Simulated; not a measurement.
# FeCo3: where the electrons are, part 3 of 4

Aim: see in FeCo3 how the density differs from that of free atoms, which states sit where, where an added electron goes, how the density follows a moved atom, how compression changes the bonding charge and how the functional moves the density. The geometry is as listed and is not relaxed.

DFT PBE, scalar-relativistic, plane waves, PAW. Earlier steps stand in the parts before.

**7. The cell at 94 % of its volume**

Fractional coordinates and the k mesh are kept.

Input file input.yaml:

```yaml
crystal:
  lattice:
    - [3.4635251711, 0.0, 0.0]
    - [0.0, 3.4635251711, 0.0]
    - [0.0, 0.0, 3.4635251711]
  atoms:
    - { symbol: Fe, position: [0.0, 0.0, 0.0], spin: 2.63 }
    - { symbol: Co, position: [0.5, 0.5, 0.0], spin: 1.69 }
    - { symbol: Co, position: [0.5, 0.0, 0.5], spin: 1.69 }
    - { symbol: Co, position: [0.0, 0.5, 0.5], spin: 1.69 }
magnetization:
  spin_polarized: true
basis:
  ecutwfc: 500
  fft_grid_basis: typed
kpoints:
  mp_grid: { grid: [10, 10, 10] }
hamiltonian:
  xc: pbe
  pseudopotentials: { kind: paw }
scf:
  occupations: { method: gaussian, width: 0.05 }
output:
  forces: true
  stress: true
  eigenvalues: true
  bader: true
  write_density: true
  volumetric_format: npy
  populations: true
  elf: true
```

Launch:

```console
dft run input.yaml --threads 2 --pin off --max-ram 4096MiB --backend cpu --events-out ev --progress --plain --runs-dir out
```

The program printed:

```text
Warning: RAYON_NUM_THREADS=2 ignored (pool sized by the plan → 2); use --threads N
Engine: dft, aarch64-unknown-linux-gnu
Pseudopotentials: kind: paw
Pseudopotential: Fe, paw, valence charge 16, recommended cutoff 420 eV (normal), Fe.paw
Pseudopotential: Co, paw, valence charge 17, recommended cutoff 420 eV (normal), Co.paw
Functional definition: PBE
  parameter kappa = 0.804
  parameter beta = 0.06672455060314922
  exchange = pbe_x(kappa = kappa, mu = beta*pi^2/3)
  correlation = pbe_c(beta = beta)
Crystal: 4 atoms, lattice volume = 41.548 Å³
Basis set: ecut = 500 eV, 1021 PW (Γ), exchange–correlation on 54×54×54 points (8 copies of the dense FFT grid, shifted against one another)
Bands: 45, of which v1, the nominal top of the filled ones, is band 34 counted from 1 (33 counted from 0)
Symmetry: 48 space group operations
Space group: Pm-3m (ITA 221), of the structure as read, at distance tolerance 3.5e-5 Å
Magnetic group: BNS 221.92 (UNI 1594), of the structure as read, at distance tolerance 3.5e-5 Å
k-points: 56 of 1000
Non-local potential: Fe, projectors of the file, l = 0: 3, l = 1: 2, l = 2: 3, l = 3: 1
Non-local potential: Co, projectors of the file, l = 0: 3, l = 1: 2, l = 2: 3, l = 3: 1
PAW form: soft (Blöchl's): semilocal exchange-correlation on the pseudo side does not see the compensation charge
PAW one-centre angular grid: Fe, 590 points (default); XC on 64 Gauss nodes
PAW one-centre angular grid: Co, 590 points (default); XC on 64 Gauss nodes
Initial density: superposition of atomic densities (chi_scale 0.1, normalization cell)
Starting moments: Σ|m| = 7.7 μB on 4 of 4 sites
Initial wavefunctions: pseudopotential atomic-orbital guess
Functional: x = pbe(κ = 0.804, μ = 0.2195149727645171), c = pbe(β = 0.06672455060314922)
SCF iter   1: F=—  HF=-19857.663216 eV  |F-HF|=—  |Δ(HF+E_count)|=         —  Δρ=8.93e-2 (↑8.93e-2 ↓7.33e-2)  dr2=5.73e0  dr2_m=3.17e-1  M=6.207 μB ∫|m|=6.379 μB  β_m=0.30  ethr=3.10e-3  ⟨swp⟩=5.9  Hψ=16862  notcnv=0  defer=6
Mixer restart at iter 1: flushing history
preconditioner: auto → Kerker (q_TF=auto, 2.954 Å⁻¹)  [metal: Δε(μ)=0.004 eV  Ē_g=8.478 eV  σ=0.050 eV  W_gap=0.04  n_scr=18 (ndim 8)  ℏωp=34.1 eV  f_vac=0.000  D(μ)=8.95/eV (n_scr^D=170)]
spin=Collinear: Kerker preconditioning applied to the charge; magnetization (m = ρ↑ − ρ↓) channel mixes plain (no charge-response kernel on spin).
SCF iter   2: F=—  HF=-19855.800623 eV  |F-HF|=—  |Δ(HF+E_count)|=    1.86e0  Δρ=5.88e-2 (↑2.99e-2 ↓5.88e-2)  dr2=3.94e-1  dr2_m=7.05e-1  M=7.412 μB ∫|m|=7.644 μB  β_m=0.33  ethr=3.10e-3  ⟨swp⟩=2.5  Hψ=8680  notcnv=0  defer=434
SCF iter   3: F=—  HF=-19856.749689 eV  |F-HF|=—  |Δ(HF+E_count)|=   9.49e-1  Δρ=3.64e-2 (↑3.64e-2 ↓3.53e-2)  dr2=4.51e-2  dr2_m=4.62e-1  M=7.505 μB ∫|m|=7.793 μB  β_m=0.66  ethr=5.88e-4  ⟨swp⟩=2.0  Hψ=6015  notcnv=0  defer=433
SCF iter   4: F=—  HF=-19858.539442 eV  |F-HF|=—  |Δ(HF+E_count)|=    1.79e0  Δρ=2.71e-2 (↑2.71e-2 ↓8.55e-3)  dr2=1.97e-1  dr2_m=7.48e-2  M=7.406 μB ∫|m|=7.821 μB  β_m=0.83  ethr=6.73e-5  ⟨swp⟩=2.9  Hψ=10347  notcnv=0  defer=433
SCF iter   5: F=—  HF=-19858.760002 eV  |F-HF|=—  |Δ(HF+E_count)|=   2.21e-1  Δρ=1.71e-2 (↑1.71e-2 ↓3.60e-3)  dr2=6.39e-2  dr2_m=3.46e-2  M=7.335 μB ∫|m|=7.799 μB  β_m=0.80  ethr=6.73e-5  ⟨swp⟩=2.7  Hψ=10562  notcnv=0  defer=420
SCF iter   6: F=—  HF=-19858.754916 eV  |F-HF|=—  |Δ(HF+E_count)|=   5.09e-3  Δρ=7.94e-3 (↑7.94e-3 ↓3.75e-3)  dr2=9.79e-3  dr2_m=1.14e-2  M=7.283 μB ∫|m|=7.757 μB  β_m=0.75  ethr=6.73e-5  ⟨swp⟩=2.7  Hψ=8825  notcnv=0  defer=420
SCF iter   7: F=—  HF=-19858.754684 eV  |F-HF|=—  |Δ(HF+E_count)|=   2.31e-4  Δρ=4.50e-3 (↑3.58e-3 ↓4.50e-3)  dr2=2.83e-3  dr2_m=5.34e-3  M=7.289 μB ∫|m|=7.772 μB  β_m=0.87  ethr=1.46e-5  ⟨swp⟩=2.3  Hψ=8417  notcnv=0  defer=420
SCF iter   8: F=—  HF=-19858.754396 eV  |F-HF|=—  |Δ(HF+E_count)|=   2.88e-4  Δρ=9.51e-4 (↑7.21e-4 ↓9.51e-4)  dr2=4.07e-4  dr2_m=1.94e-4  M=7.294 μB ∫|m|=7.785 μB  β_m=0.85  ethr=4.22e-6  ⟨swp⟩=2.0  Hψ=7685  notcnv=0  defer=420
SCF iter   9: F=—  HF=-19858.754525 eV  |F-HF|=—  |Δ(HF+E_count)|=   1.28e-4  Δρ=1.25e-3 (↑1.25e-3 ↓9.13e-4)  dr2=7.02e-5  dr2_m=4.30e-4  M=7.296 μB ∫|m|=7.784 μB  β_m=0.91  ethr=6.08e-7  ⟨swp⟩=2.1  Hψ=6803  notcnv=0  defer=420
SCF iter  10: F=—  HF=-19858.754493 eV  |F-HF|=—  |Δ(HF+E_count)|=   3.17e-5  Δρ=5.07e-4 (↑5.07e-4 ↓2.66e-4)  dr2=1.60e-4  dr2_m=1.23e-5  M=7.295 μB ∫|m|=7.786 μB  β_m=0.95  ethr=1.05e-7  ⟨swp⟩=2.0  Hψ=8606  notcnv=0  defer=420
SCF iter  11: F=—  HF=-19858.754518 eV  |F-HF|=—  |Δ(HF+E_count)|=   2.53e-5  Δρ=1.80e-4 (↑6.82e-5 ↓1.80e-4)  dr2=6.49e-6  dr2_m=4.51e-6  M=7.298 μB ∫|m|=7.788 μB  β_m=0.98  ethr=1.05e-7  ⟨swp⟩=2.0  Hψ=7564  notcnv=0  defer=420
SCF iter  12: F=—  HF=-19858.754518 eV  |F-HF|=—  |Δ(HF+E_count)|=   7.35e-9  Δρ=4.04e-5 (↑1.25e-5 ↓4.04e-5)  dr2=7.23e-7  dr2_m=1.07e-7  M=7.300 μB ∫|m|=7.790 μB  β_m=0.99  ethr=9.68e-9  ⟨swp⟩=2.2  Hψ=7484  notcnv=0  defer=420
SCF iter  13: F=—  HF=-19858.754518 eV  |F-HF|=—  |Δ(HF+E_count)|=   7.95e-8  Δρ=1.27e-5 (↑2.88e-6 ↓1.27e-5)  dr2=5.48e-8  dr2_m=1.40e-8  M=7.301 μB ∫|m|=7.790 μB  β_m=0.99  ethr=1.08e-9  ⟨swp⟩=2.0  Hψ=6411  notcnv=0  defer=420
SCF iter  14: F=-19858.754518 eV  HF=-19858.754518 eV  |F-HF|=2.47e-8  |Δ(HF+E_count)|=   4.77e-9  Δρ=7.52e-6 (↑1.86e-6 ↓7.52e-6)  dr2=2.81e-8  dr2_m=4.45e-9  M=7.301 μB ∫|m|=7.790 μB  ethr=8.18e-11  ⟨swp⟩=7.4  Hψ=21007  notcnv=0
SCF 1 converged in 14 iterations: F = -19858.754518 eV  dr2 = 2.81e-8
SCF converged after 14 iterations
Magnetization: 7.3006 μB (37.1503 up, 29.8497 down)
Absolute magnetization: 7.7924 μB (∫|ρ↑−ρ↓|, with the PAW one-centre terms)
Spin contamination: 0.1119 ħ² per cell (⟨S²⟩ above its minimum at these occupations)
Per-site moments (μB) at R_I (Å): [(2.542561775972812, 1.010246380809232), (1.6548076517947512, 1.010246380809232), (1.6548076517947508, 1.010246380809232), (1.6548076517947512, 1.010246380809232)]
Free energy (F): -19858.754518 eV
Harris-Foulkes:  -19858.754518 eV  (|F-HF|=2.47e-8)
Internal energy: -19858.747743 eV  (E = F + TS)
E sigma→0 (E₀):  -19858.751131 eV
Entropy (-TS):   -0.006775 eV (-1.694 meV/atom)
Fermi energy:    19.967597 eV
--- Per-component energies (eV) ---
  E_band       = -861.781229
  E_kinetic    = 1718.762468
  E_local      = -10274.649133  (includes V_loc(G=0)·N_el)
  E_nonlocal   = 1582.596299
  E_hartree    = 4325.558926
  E_xc         = -597.538526
  E_vxc        = -770.954253  (∫ρ·V_xc dr)
  E_paw        = -5914.013279  (= ΣΔE_a)
  E_vpaw       = -1768.650277  (= ΣTr[D̂ρ^β])
  E_aug_tail   = 0.000389  (compensation charges beyond the density's cutoff)
  E_ewald      = -10699.464886
  E_smearing   = -0.006775  (= −TS)
  E_closure    = -0.000000  (closes the sum)
  Σ components = -19858.754518   (vs F -19858.754518, Δ=0.00e0)
--- Forces (eV/Å), atoms counted from 1 ---
  atom   1  Fe    -0.00000000    -0.00000000    -0.00000000
  atom   2  Co     0.00000000     0.00000000    -0.00000000
  atom   3  Co     0.00000000    -0.00000000     0.00000000
  atom   4  Co     0.00000000    -0.00000000    -0.00000000
  max |Σ_I F_I| component: 4.05e-28 eV/Å
--- Stress (GPa, compression-positive) ---
       17.099521       0.000000       0.000000
       -0.000000      17.099521       0.000000
        0.000000       0.000000      17.099521
  P = ⅓ Tr σ = 17.0995 GPa (170.995 kbar)
--- Band table (eV; the first three rows and the last of 112) ---
  k-point 0 ↑: bands = ["-76.0804", "-76.0136", "-76.0136", "-68.3363", "-39.4546", "-39.4546", "-39.4546", "-39.2531", "-39.2531", "-39.2531", "-39.1958", "-39.1958", "-39.1958", "-34.3816", "-34.3816", "-34.3816", "10.6812", "14.3570", "14.3570", "14.4775", "15.1396", "15.1396", "15.1396", "17.3144", "17.3144", "17.3144", "18.4385", "18.4385", "19.2521", "19.3742", "19.3742", "19.6685", "19.6685", "19.6685", "19.9289", "19.9289", "19.9289", "22.5940", "22.5940", "22.5940", "30.1537", "30.1537", "30.2559", "35.0636", "35.0636"]
  k-point 1 ↑: bands = ["-76.0790", "-76.0150", "-76.0135", "-68.3363", "-39.4512", "-39.4512", "-39.4488", "-39.2541", "-39.2541", "-39.2534", "-39.2019", "-39.1980", "-39.1980", "-34.3827", "-34.3819", "-34.3819", "10.8196", "14.4027", "14.4340", "14.5413", "15.1875", "15.1960", "15.1960", "17.2548", "17.3599", "17.3599", "18.3840", "18.4590", "19.1947", "19.3037", "19.3372", "19.3800", "19.3800", "19.6687", "19.7552", "19.7552", "19.9290", "21.9466", "23.0765", "23.0765", "30.1729", "30.2307", "31.0261", "34.5573", "34.5573"]
  k-point 2 ↑: bands = ["-76.0747", "-76.0191", "-76.0135", "-68.3363", "-39.4416", "-39.4416", "-39.4321", "-39.2575", "-39.2575", "-39.2542", "-39.2196", "-39.2037", "-39.2037", "-34.3856", "-34.3825", "-34.3825", "11.2272", "14.4871", "14.6498", "14.7426", "15.3276", "15.3652", "15.3652", "17.0842", "17.4949", "17.4949", "18.2309", "18.5182", "18.6613", "18.6613", "19.0071", "19.1029", "19.2564", "19.4914", "19.4914", "19.6690", "19.9292", "20.5695", "24.1369", "24.1369", "30.2342", "30.2707", "32.9735", "33.1746", "33.1746"]
  k-point 55 ↓: bands = ["-74.0039", "-74.0039", "-74.0039", "-65.3484", "-37.5739", "-37.4373", "-37.4373", "-37.4373", "-37.2226", "-37.2226", "-37.1956", "-37.1956", "-37.1956", "-31.4706", "-31.4706", "-31.4706", "15.5095", "15.5095", "15.5095", "15.6090", "18.8354", "18.8354", "18.8354", "18.9926", "18.9926", "18.9926", "19.1658", "19.1658", "19.5631", "19.7337", "19.7337", "19.7337", "21.3222", "21.3222", "21.3222", "21.7851", "21.7851", "21.7851", "21.9168", "21.9168", "27.8695", "27.8695", "27.8695", "28.1735", "41.3031"]
--- Löwdin populations: 4 sites ---
  site symbol       q [e]    m [muB]
     0     Fe     15.8072     2.5939
     1     Co     16.7696     1.6486
     2     Co     16.7696     1.6486
     3     Co     16.7696     1.6486
  spilling = 0.013195 (of n_electrons = 67.000000)
--- Bader charges: 4 sites ---
  site symbol  charge [e]  shift [e]    m [muB]
     0     Fe      0.2257     0.0003     2.5366
     1     Co     -0.0752     0.0001     1.5880
     2     Co     -0.0752     0.0001     1.5880
     3     Co     -0.0752     0.0001     1.5880
  estimated error of the sums over rays = 3.7e-4 e
```

Wall time 49 s (2 threads of Arm Neoverse N1, shared host); peak memory 0.56 GiB.

Deformation density at this volume.

Deformation density in a lattice plane of the grid's cell (edges 3.46 and 3.46 Å, at 0.000 of the third edge), which holds Fe and Co.

Values in 10⁻³ e/Å³, 12 rows by 12 columns:
```
-183.55  -56.60  -28.29  -24.50   -8.54   -2.29   -3.14   -2.29   -8.54  -24.50  -28.29  -56.60
-104.72  -28.29    2.75    5    5.77   -3.56  -11.53   -3.56    5.77    5    2.75  -28.29
 -46.02  -24.50    5   18.60   13.05  -14.88  -39.67  -14.88   13.05   18.60    5  -24.50
 -18.25   -8.54    5.77   13.05   22.97    2.84  -86.98    2.84   22.97   13.05    5.77   -8.54
  -5.22   -2.29   -3.56  -14.88    2.84   26.46 -111.33   26.46    2.84  -14.88   -3.56   -2.29
  -3.07   -3.14  -11.53  -39.67  -86.98 -111.33 -208.98 -111.33  -86.98  -39.67  -11.53   -3.14
  -5.22   -2.29   -3.56  -14.88    2.84   26.46 -111.33   26.46    2.84  -14.88   -3.56   -2.29
 -18.25   -8.54    5.77   13.05   22.97    2.84  -86.98    2.84   22.97   13.05    5.77   -8.54
 -46.02  -24.50    5   18.60   13.05  -14.88  -39.67  -14.88   13.05   18.60    5  -24.50
-104.72  -28.29    2.75    5    5.77   -3.56  -11.53   -3.56    5.77    5    2.75  -28.29
-183.55  -56.60  -28.29  -24.50   -8.54   -2.29   -3.14   -2.29   -8.54  -24.50  -28.29  -56.60
-314.45 -183.55 -104.72  -46.02  -18.25   -5.22   -3.07   -5.22  -18.25  -46.02 -104.72 -183.55
```
Columns run along the first of these edges and rows up along the second, over one cell in 12 and 12 even steps from the bottom left corner. Atoms in the plane (fractional): Fe at (0.00, 0.00), Co at (0.50, 0.50).

**What does the deformation density say about the bonding?**

Co–Fe (2.45 Å): Δρ is +0.02 e/Å³ at the midpoint. Co–Co (2.45 Å): Δρ is +0.02 e/Å³ at the midpoint. In all about 0.09 e an atom is rearranged against the free atoms. Bader charges: Fe +0.23 and Co −0.07 e.

(Continued in part 4 of 4.)
